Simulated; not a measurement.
# Co2Ge: a trial structure relaxed, part 3 of 3

Where does Co2Ge go from the start given, structure listed in a database for this formula (Pnma, No. 62)?

DFT PBE, scalar-relativistic, plane waves, PAW. Earlier steps stand in the parts before.

**4. The relaxation**

File input.yaml:

```yaml
crystal:
  lattice:
    - [5.0407467976, 0.0, 0.0]
    - [0.0, 3.8310082586, 0.0]
    - [0.0, 0.0, 7.2149311243]
  atoms:
    - { symbol: Co, position: [0.3256960726, 0.25, 0.9372225718], spin: 0.72 }
    - { symbol: Co, position: [0.8256960726, 0.25, 0.5627774282], spin: 0.72 }
    - { symbol: Co, position: [0.6743039274, 0.75, 0.0627774282], spin: 0.72 }
    - { symbol: Co, position: [0.1743039274, 0.75, 0.4372225718], spin: 0.72 }
    - { symbol: Co, position: [0.963094368, 0.25, 0.2215119998], spin: 0.72 }
    - { symbol: Co, position: [0.463094368, 0.25, 0.2784880002], spin: 0.72 }
    - { symbol: Co, position: [0.036905632, 0.75, 0.7784880002], spin: 0.72 }
    - { symbol: Co, position: [0.536905632, 0.75, 0.7215119998], spin: 0.72 }
    - { symbol: Ge, position: [0.2962601818, 0.25, 0.6059104308] }
    - { symbol: Ge, position: [0.7962601818, 0.25, 0.8940895692] }
    - { symbol: Ge, position: [0.7037398182, 0.75, 0.3940895692] }
    - { symbol: Ge, position: [0.2037398182, 0.75, 0.1059104308] }
basis:
  ecutwfc: 420
kpoints:
  mp_grid: { grid: [8, 10, 6] }
hamiltonian:
  xc: pbe
scf:
  occupations: { method: gaussian, width: 0.1 }
output:
  forces: true
  stress: true
  eigenvalues: true
  populations: true
magnetization:
  spin_polarized: true
relax:
  adjacent_minimum: "off"
  f_tol: 0.01
  max_steps: 80
  cell: { stress_tol: 0.05 }
```

Run with:

```console
$ dft run input.yaml --threads 4 --pin off --max-ram 10240MiB --backend cpu --events-out ev --progress --plain --runs-dir out
```

The program printed:

```text
Warning: RAYON_NUM_THREADS=4 ignored (pool sized by the plan → 4); use --threads N
Engine: dft, x86_64-unknown-linux-gnu
Pseudopotentials: kind: paw
Pseudopotential: Co, paw, valence charge 17, recommended cutoff 420 eV (normal), Co.paw
Pseudopotential: Ge, paw, valence charge 14, recommended cutoff 420 eV (normal), Ge.paw
Functional definition: PBE
  parameter kappa = 0.804
  parameter beta = 0.06672455060314922
  exchange = pbe_x(kappa = kappa, mu = beta*pi^2/3)
  correlation = pbe_c(beta = beta)
Crystal: 12 atoms, lattice volume = 139.329 Å³
Basis set: ecut = 420 eV, 2721 PW (Γ), exchange–correlation on 72×54×100 points (8 copies of the dense FFT grid, shifted against one another)
Bands: 119, of which v1, the nominal top of the filled ones, is band 96 counted from 1 (95 counted from 0)
Symmetry: 8 space group operations
Space group: Pnma (ITA 62), of the structure as read, at distance tolerance 5.2e-5 Å
Magnetic group: BNS 62.441 (UNI 539), of the structure as read, at distance tolerance 5.2e-5 Å
k-points: 120 of 480
Non-local potential: Co, projectors of the file, l = 0: 3, l = 1: 2, l = 2: 3, l = 3: 1
Non-local potential: Ge, projectors of the file, l = 0: 2, l = 1: 2, l = 2: 3, l = 3: 1
PAW form: soft (Blöchl's): semilocal exchange-correlation on the pseudo side does not see the compensation charge
PAW one-centre angular grid: Co, 590 points (default); XC on 64 Gauss nodes
PAW one-centre angular grid: Ge, 590 points (default); XC on 64 Gauss nodes
Initial density: superposition of atomic densities (chi_scale 0.1, normalization cell)
Starting moments: Σ|m| = 5.76 μB on 8 of 12 sites
Initial wavefunctions: pseudopotential atomic-orbital guess
Functional: x = pbe(κ = 0.804, μ = 0.2195149727645171), c = pbe(β = 0.06672455060314922)
iter 1 solved again at ethr=2.06e-3 eV; its pass at ethr=3.10e-3 eV (dr2=3.96e0 eV) is discarded
SCF iter   1: F=—  HF=-58180.226371 eV  |F-HF|=—  |Δ(HF+E_count)|=         —  Δρ=4.85e-2 (↑2.77e-2 ↓4.85e-2)  dr2=3.98e0  dr2_m=2.25e-1  M=5.392 μB ∫|m|=6.018 μB  β_m=0.30  ethr=2.06e-3  ⟨swp⟩=2.0  Hψ=117851  notcnv=0
Mixer restart at iter 1: flushing history
preconditioner: auto → Kerker (q_TF=auto, 2.878 Å⁻¹)  [metal: Δε(μ)=0.000 eV  Ē_g=13.563 eV  σ=0.100 eV  W_gap=0.00  n_scr=52 (ndim 8)  ℏωp=35.6 eV  f_vac=0.000  D(μ)=13.65/eV (n_scr^D=182)]
spin=Collinear: Kerker preconditioning applied to the charge; magnetization (m = ρ↑ − ρ↓) channel mixes plain (no charge-response kernel on spin).
SCF iter   2: F=—  HF=-58181.098529 eV  |F-HF|=—  |Δ(HF+E_count)|=   8.72e-1  Δρ=1.98e-2 (↑1.79e-2 ↓1.98e-2)  dr2=1.05e0  dr2_m=1.76e-1  M=5.452 μB ∫|m|=6.144 μB  β_m=0.34  ethr=2.06e-3  ⟨swp⟩=2.4  Hψ=41289  notcnv=0
SCF iter   3: F=—  HF=-58185.090525 eV  |F-HF|=—  |Δ(HF+E_count)|=    3.99e0  Δρ=1.91e-2 (↑1.91e-2 ↓1.47e-2)  dr2=1.28e0  dr2_m=9.82e-2  M=5.421 μB ∫|m|=6.179 μB  β_m=0.36  ethr=5.45e-4  ⟨swp⟩=2.0  Hψ=34739  notcnv=0  defer=3301
SCF iter   4: F=—  HF=-58188.793916 eV  |F-HF|=—  |Δ(HF+E_count)|=    3.70e0  Δρ=1.36e-2 (↑1.36e-2 ↓1.11e-2)  dr2=9.09e-1  dr2_m=3.67e-2  M=5.333 μB ∫|m|=6.175 μB  β_m=0.39  ethr=5.45e-4  ⟨swp⟩=2.0  Hψ=39640  notcnv=0  defer=3301
SCF iter   5: F=—  HF=-58190.540776 eV  |F-HF|=—  |Δ(HF+E_count)|=    1.75e0  Δρ=7.88e-3 (↑7.18e-3 ↓7.88e-3)  dr2=1.58e-1  dr2_m=9.69e-3  M=5.211 μB ∫|m|=6.122 μB  β_m=0.65  ethr=4.73e-4  ⟨swp⟩=2.1  Hψ=44378  notcnv=0  defer=3312
SCF iter   6: F=—  HF=-58190.705068 eV  |F-HF|=—  |Δ(HF+E_count)|=         —  Δρ=8.47e-3 (↑8.47e-3 ↓7.51e-3)  dr2=8.91e-2  dr2_m=3.95e-2  M=4.987 μB ∫|m|=5.960 μB  β_m=0.65  ethr=8.24e-5  ⟨swp⟩=2.5  Hψ=47175  notcnv=0  defer=3312
Mixer restart at iter 6: flushing history
SCF iter   7: F=—  HF=-58190.734665 eV  |F-HF|=—  |Δ(HF+E_count)|=   2.96e-2  Δρ=5.57e-3 (↑5.57e-3 ↓1.47e-3)  dr2=2.33e-2  dr2_m=1.09e-2  M=5.023 μB ∫|m|=5.984 μB  β_m=0.67  ethr=4.64e-5  ⟨swp⟩=2.0  Hψ=58100  notcnv=0  defer=3348
SCF iter   8: F=—  HF=-58190.729664 eV  |F-HF|=—  |Δ(HF+E_count)|=   5.00e-3  Δρ=4.57e-3 (↑3.11e-3 ↓4.57e-3)  dr2=4.09e-2  dr2_m=4.20e-3  M=5.000 μB ∫|m|=5.959 μB  β_m=0.63  ethr=1.21e-5  ⟨swp⟩=2.0  Hψ=53292  notcnv=0  defer=3336
SCF iter   9: F=—  HF=-58190.726120 eV  |F-HF|=—  |Δ(HF+E_count)|=   3.54e-3  Δρ=9.50e-4 (↑9.50e-4 ↓3.24e-4)  dr2=9.85e-4  dr2_m=2.73e-4  M=5.007 μB ∫|m|=5.960 μB  β_m=0.66  ethr=1.21e-5  ⟨swp⟩=2.0  Hψ=53261  notcnv=0  defer=3348
SCF iter  10: F=—  HF=-58190.726222 eV  |F-HF|=—  |Δ(HF+E_count)|=   1.01e-4  Δρ=8.59e-4 (↑8.59e-4 ↓8.28e-4)  dr2=1.71e-3  dr2_m=4.18e-5  M=5.006 μB ∫|m|=5.958 μB  β_m=0.66  ethr=5.13e-7  ⟨swp⟩=2.0  Hψ=51285  notcnv=0  defer=3348
SCF iter  11: F=—  HF=-58190.726386 eV  |F-HF|=—  |Δ(HF+E_count)|=   1.64e-4  Δρ=3.73e-4 (↑2.78e-4 ↓3.73e-4)  dr2=2.73e-4  dr2_m=3.40e-5  M=5.001 μB ∫|m|=5.953 μB  β_m=0.83  ethr=5.13e-7  ⟨swp⟩=2.0  Hψ=51224  notcnv=0  defer=3348
SCF iter  12: F=—  HF=-58190.726378 eV  |F-HF|=—  |Δ(HF+E_count)|=   8.10e-6  Δρ=1.27e-4 (↑5.64e-5 ↓1.27e-4)  dr2=2.29e-5  dr2_m=4.97e-6  M=4.996 μB ∫|m|=5.947 μB  β_m=0.69  ethr=1.42e-7  ⟨swp⟩=2.0  Hψ=42436  notcnv=0  defer=3348
SCF iter  13: F=—  HF=-58190.726361 eV  |F-HF|=—  |Δ(HF+E_count)|=   1.66e-5  Δρ=3.25e-5 (↑3.25e-5 ↓1.76e-5)  dr2=7.18e-7  dr2_m=6.43e-7  M=4.995 μB ∫|m|=5.946 μB  β_m=0.84  ethr=1.19e-8  ⟨swp⟩=2.0  Hψ=43772  notcnv=0  defer=3348
SCF iter  14: F=—  HF=-58190.726361 eV  |F-HF|=—  |Δ(HF+E_count)|=   2.55e-8  Δρ=1.60e-5 (↑1.09e-5 ↓1.60e-5)  dr2=1.94e-7  dr2_m=1.82e-7  M=4.994 μB ∫|m|=5.945 μB  β_m=0.92  ethr=3.74e-10  ⟨swp⟩=2.0  Hψ=44599  notcnv=0  defer=3348
SCF iter  15: F=—  HF=-58190.726361 eV  |F-HF|=—  |Δ(HF+E_count)|=   1.02e-7  Δρ=7.17e-6 (↑6.65e-6 ↓7.17e-6)  dr2=1.42e-7  dr2_m=4.81e-10  M=4.994 μB ∫|m|=5.944 μB  β_m=0.96  ethr=1.01e-10  ⟨swp⟩=2.0  Hψ=50831  notcnv=0  defer=3348
SCF iter  16: F=—  HF=-58190.726361 eV  |F-HF|=—  |Δ(HF+E_count)|=   4.80e-9  Δρ=3.02e-6 (↑2.42e-6 ↓3.02e-6)  dr2=2.66e-8  dr2_m=5.86e-10  M=4.994 μB ∫|m|=5.944 μB  β_m=0.98  ethr=7.42e-11  ⟨swp⟩=2.0  Hψ=33872  notcnv=0  defer=3348
SCF iter  17: F=—  HF=-58190.726361 eV  |F-HF|=—  |Δ(HF+E_count)|=   2.84e-9  Δρ=3.27e-6 (↑3.27e-6 ↓3.17e-6)  dr2=3.33e-8  dr2_m=6.80e-11  M=4.994 μB ∫|m|=5.944 μB  β_m=0.72  ethr=1.38e-11  ⟨swp⟩=2.0  Hψ=51357  notcnv=0  defer=3348
SCF iter  18: F=-58190.726361 eV  HF=-58190.726361 eV  |F-HF|=8.55e-8  |Δ(HF+E_count)|=  1.09e-10  Δρ=5.63e-6 (↑3.49e-6 ↓5.63e-6)  dr2=9.35e-8  dr2_m=1.54e-9  M=4.994 μB ∫|m|=5.944 μB  ethr=1.38e-11  ⟨swp⟩=7.7  Hψ=116656  notcnv=0
SCF 1 converged in 18 iterations: F = -58190.726361 eV  dr2 = 9.35e-8
relax step   1: F+E_penalty+E_count = -58190.72636105 eV  Δ(F+E_penalty+E_count) = +0.000e0 eV  max|allowed force component| = 1.228e-2 eV/Å  Δτ_max = 0.0000 Å  P = +0.193 GPa  Ω = 139.329 Å³  (18 SCF iters, dr2 threshold 1.00e-7 eV, accepted)
[... 17 lines left out ...]
relax step   2: F+E_penalty+E_count = -58190.72647297 eV  Δ(F+E_penalty+E_count) = -1.119e-4 eV  max|allowed force component| = 8.273e-3 eV/Å  Δτ_max = 0.0010 Å  P = +0.074 GPa  Ω = 139.418 Å³  energy of the carried Pulay correction = -6.674e-5 eV  (9 SCF iters, dr2 threshold 1.58e-7 eV, accepted)
[... 16 lines left out ...]
relax step   3: F+E_penalty+E_count = -58190.72650499 eV  Δ(F+E_penalty+E_count) = -3.202e-5 eV  max|allowed force component| = 1.338e-3 eV/Å  Δτ_max = 0.0016 Å  P = -0.004 GPa  Ω = 139.478 Å³  energy of the carried Pulay correction = -1.113e-4 eV  (11 SCF iters, dr2 threshold 2.18e-8 eV, accepted)
[... 13 lines left out ...]
relax step   4: F+E_penalty+E_count = -58190.72659707 eV  Δ(F+E_penalty+E_count) = -9.208e-5 eV  max|allowed force component| = 1.325e-3 eV/Å  Δτ_max = 0.0000 Å  P = -0.003 GPa  Ω = 139.478 Å³  stress off target by 1.39e-2 GPa  SCF on the basis re-selected at this cell (its energy is not comparable with the rows above)  (8 SCF iters)
basis re-selected at this cell: Δ(F+E_penalty+E_count) = -9.208e-5 eV, ΔP = +0.001 GPa vs the last step (what re-selecting the basis moved, of the pressure what is left beyond the Pulay correction that the steps carried, after the strain that the cell walked since its last selection, with what the two solves' SCF thresholds leave and, on support functions, any second-order correction that the steps lacked; it is no measure of the basis error at this ecutwfc). This SCF's stress stands 1.39e-2 GPa from its target on what of the cell is left free (relax.cell.stress_tol is 5.00e-2 GPa) and its largest allowed force component is 1.33e-3 eV/Å (relax.f_tol is 1.00e-2 eV/Å): within both
SCF converged after 8 iterations
Magnetization: 5.0232 μB (98.5116 up, 93.4884 down)
Absolute magnetization: 5.9789 μB (∫|ρ↑−ρ↓|, with the PAW one-centre terms)
Spin contamination: 0.1105 ħ² per cell (⟨S²⟩ above its minimum at these occupations)
Per-site moments (μB) at R_I (Å): [(0.5487401465397811, 0.9706186584312387), (0.5487401465397814, 0.970618658431239), (0.5487401465397806, 0.970618658431239), (0.5487401465397816, 0.970618658431239), (0.8173084027540826, 0.9961555311193614), (0.8173084027540827, 0.9961555311193615), (0.8173084027540827, 0.9961555311193614), (0.8173084027540826, 0.9961555311193615), (-0.029340903514210405, 0.970618658431239), (-0.029340903514210974, 0.970618658431239), (-0.029340903514210516, 0.970618658431239), (-0.02934090351421069, 0.9706186584312387)]
Free energy (F): -58190.726597 eV
Harris-Foulkes:  -58190.726597 eV  (|F-HF|=1.46e-11)
Internal energy: -58190.670308 eV  (E = F + TS)
E sigma→0 (E₀):  -58190.698453 eV
Entropy (-TS):   -0.056289 eV (-4.691 meV/atom)
Fermi energy:    17.923867 eV
--- Per-component energies (eV) ---
  E_band       = -2090.578150
  E_kinetic    = 4094.632853
  E_local      = -30688.799923  (includes V_loc(G=0)·N_el)
  E_nonlocal   = 5347.137596
  E_hartree    = 13136.497272
  E_xc         = -1578.482080
  E_vxc        = -1906.416165  (∫ρ·V_xc dr)
  E_paw        = -20228.908397  (= ΣΔE_a)
  E_vpaw       = -5210.127908  (= ΣTr[D̂ρ^β])
  E_aug_tail   = 0.001949  (compensation charges beyond the density's cutoff)
  E_ewald      = -28272.749577
  E_smearing   = -0.056289  (= −TS)
  E_closure    = -0.000000  (closes the sum)
  Σ components = -58190.726597   (vs F -58190.726597, Δ=0.00e0)
--- Forces (eV/Å), atoms counted from 1 ---
  atom   1  Co     0.00016647    -0.00000000     0.00028040
  atom   2  Co     0.00016647    -0.00000000    -0.00028040
  atom   3  Co    -0.00016647     0.00000000    -0.00028040
  atom   4  Co    -0.00016647     0.00000000     0.00028040
  atom   5  Co     0.00047109     0.00000000     0.00049094
  atom   6  Co     0.00047109     0.00000000    -0.00049094
  atom   7  Co    -0.00047109    -0.00000000    -0.00049094
  atom   8  Co    -0.00047109    -0.00000000     0.00049094
  atom   9  Ge     0.00132531    -0.00000000     0.00065428
  atom  10  Ge     0.00132531    -0.00000000    -0.00065428
  atom  11  Ge    -0.00132531     0.00000000    -0.00065428
  atom  12  Ge    -0.00132531     0.00000000     0.00065428
  max |Σ_I F_I| component: 3.47e-18 eV/Å
--- Stress (GPa, compression-positive) ---
       -0.002054       0.000000       0.000000
        0.000000      -0.013901       0.000000
        0.000000       0.000000       0.006232
  P = ⅓ Tr σ = -0.0032 GPa (-0.032 kbar)
--- Band table (eV; the first three rows and the last of 240) ---
  k-point 0 ↑: bands = ["-77.2277", "-77.2270", "-77.2138", "-77.2137", "-77.0103", "-77.0097", "-77.0054", "-77.0053", "-40.7126", "-40.7076", "-40.6054", "-40.6054", "-40.5386", "-40.5229", "-40.4958", "-40.4937", "-40.4253", "-40.4186", "-40.3987", "-40.3985", "-40.3922", "-40.3887", "-40.3866", "-40.3763", "-40.3010", "-40.2930", "-40.2922", "-40.2788", "-40.2758", "-40.2750", "-40.2653", "-40.2584", "-6.5467", "-6.5421", "-6.5416", "-6.5400", "-6.5294", "-6.5289", "-6.5288", "-6.5254", "-6.5201", "-6.5108", "-6.5010", "-6.4968", "-6.4914", "-6.4910", "-6.4839", "-6.4804", "-6.4804", "-6.4781", "-6.4764", "-6.4661", "5.3212", "7.5585", "7.8782", "9.4771", "11.9451", "12.0956", "13.2516", "13.2753", "13.5790", "13.9839", "13.9948", "14.1224", "14.3471", "14.4351", "14.6420", "14.6677", "14.8006", "15.0466", "15.0958", "15.1911", "15.2751", "15.3447", "15.6307", "15.6451", "16.1216", "16.1384", "16.1788", "16.2327", "16.3478", "16.4616", "16.6582", "16.6877", "16.7126", "16.7274", "16.7349", "16.9109", "16.9214", "17.0575", "17.1154", "17.2562", "17.2577", "17.3026", "17.4265", "17.4764", "17.5416", "17.5483", "17.8838", "18.2724", "18.8369", "19.4931", "20.0329", "20.9676", "21.0877", "21.3826", "21.4165", "21.7062", "22.9255", "22.9536", "22.9688", "23.6335", "24.6168", "24.9028", "25.4890", "26.1102", "27.0075", "27.1866", "27.4151"]
[... 3 lines left out ...]
--- Relaxed structure (3 steps of the walk, 3 accepted, 1 SCFs on fresh bases) ---
  F+E_penalty+E_count = -58190.72659707 eV   max|allowed force component| = 1.325e-3 eV/Å   (the final SCF, on the basis selected at the relaxed cell)
  cell:  # Å, volume = 139.4779 Å³
    - [5.0410453351042985, 0.0, 0.0]
    - [0.0, 3.83330605343739, 0.0]
    - [0.0, 0.0, 7.217905836139517]
  atoms:
    - { symbol: Co, position: [0.3259357034711194, 0.25000000000000006, 0.9375371748038689] }
    - { symbol: Co, position: [0.8259357034711197, 0.25000000000000006, 0.5624628251961313] }
    - { symbol: Co, position: [0.6740642965288806, 0.7500000000000001, 0.06246282519613141] }
    - { symbol: Co, position: [0.17406429652888056, 0.7500000000000001, 0.43753717480386867] }
    - { symbol: Co, position: [0.9631234109985898, 0.25000000000000006, 0.22130849146206164] }
    - { symbol: Co, position: [0.4631234109985895, 0.25000000000000006, 0.2786915085379384] }
    - { symbol: Co, position: [0.03687658900141043, 0.7500000000000001, 0.7786915085379384] }
    - { symbol: Co, position: [0.5368765890014103, 0.7500000000000001, 0.7213084914620618] }
    - { symbol: Ge, position: [0.296531477562153, 0.25000000000000006, 0.6061965635045371] }
    - { symbol: Ge, position: [0.7965314775621531, 0.25000000000000006, 0.8938034364954631] }
    - { symbol: Ge, position: [0.703468522437847, 0.7500000000000001, 0.39380343649546307] }
    - { symbol: Ge, position: [0.20346852243784708, 0.7500000000000001, 0.10619656350453706] }
--- Löwdin populations: 12 sites ---
  site symbol       q [e]    m [muB]
     0     Co     16.6085     0.5443
     1     Co     16.6085     0.5443
     2     Co     16.6085     0.5443
     3     Co     16.6085     0.5443
     4     Co     16.5753     0.8194
     5     Co     16.5753     0.8194
     6     Co     16.5753     0.8194
     7     Co     16.5753     0.8194
     8     Ge     14.4621    -0.0712
     9     Ge     14.4621    -0.0712
    10     Ge     14.4621    -0.0712
    11     Ge     14.4621    -0.0712
  spilling = 0.007378 (of n_electrons = 192.000000)
```

It took 8.9 min on 4 threads of Intel Xeon Platinum 8488C (Sapphire Rapids), shared host; peak memory 2.9 GiB.

The steps of the relaxation:

| step | energy from step 1 (eV/cell) | largest force component (eV/Å) | pressure (GPa) | volume (Å³) |
| --- | --- | --- | --- | --- |
| 1 | 0.0000 | 0.0123 | 0.19 | 139.33 |
| 2 | -0.0001 | 0.0083 | 0.07 | 139.42 |
| 3 | -0.0001 | 0.0013 | 0.00 | 139.48 |
| 4 | -0.0002 | 0.0013 | 0.00 | 139.48 |

Step 1 is the start. Step 4 repeats the geometry before it on a plane-wave basis chosen anew for that cell, so its energy need not be comparable with the rows above.

|  | before | after | change |
| --- | --- | --- | --- |
| a (Å) | 5.041 | 5.041 | 0.0 % |
| b (Å) | 3.831 | 3.833 | +0.1 % |
| c (Å) | 7.215 | 7.218 | 0.0 % |
| volume (Å³/atom) | 11.61 | 11.62 | +0.1 % |
| shortest distance (Å) | 2.351 | 2.353 | +0.1 % |
| space group (0.01 Å) | Pnma | Pnma | same |

Forces and stress were held to the start's 8 operations: a distortion of lower symmetry was not tested.

By site:

```csv
atom,moment in the atom's sphere (μB),Löwdin electrons
Co1,0.55,16.61
Co2,0.55,16.61
Co3,0.55,16.61
Co4,0.55,16.61
Co5,0.82,16.58
Co6,0.82,16.58
Co7,0.82,16.58
Co8,0.82,16.58
Ge9,-0.03,14.46
Ge10,-0.03,14.46
Ge11,-0.03,14.46
Ge12,-0.03,14.46
```

The Löwdin counts miss 1.42 of the 192 electrons, which the atomic orbitals do not span, so they are no charges.

**5. Results**

The summary covers parts 1 to 3. Changes of volume or cell count from the first structure of part 1.

Formation energies count from the elements, computed with the same settings in runs not shown here.

| quantity | value |
| --- | --- |
| cell | a = 5.041 Å, b = 3.833 Å, c = 7.218 Å, α = 90.00°, β = 90.00°, γ = 90.00° |
| space group | Pnma (No. 62) |
| volume | 11.62 Å³/atom |
| gap on the mesh | none (metal) |
| formation energy from the elements | -0.130 eV/atom |
| largest moment | 0.82 μB |

**Reading.** The space group stayed Pnma, and from the first guess the volume went from 11.33 to 11.62 Å³/atom. With -0.13 eV/atom it lies under the elements, which doesn't yet make it stable against other compounds of them.
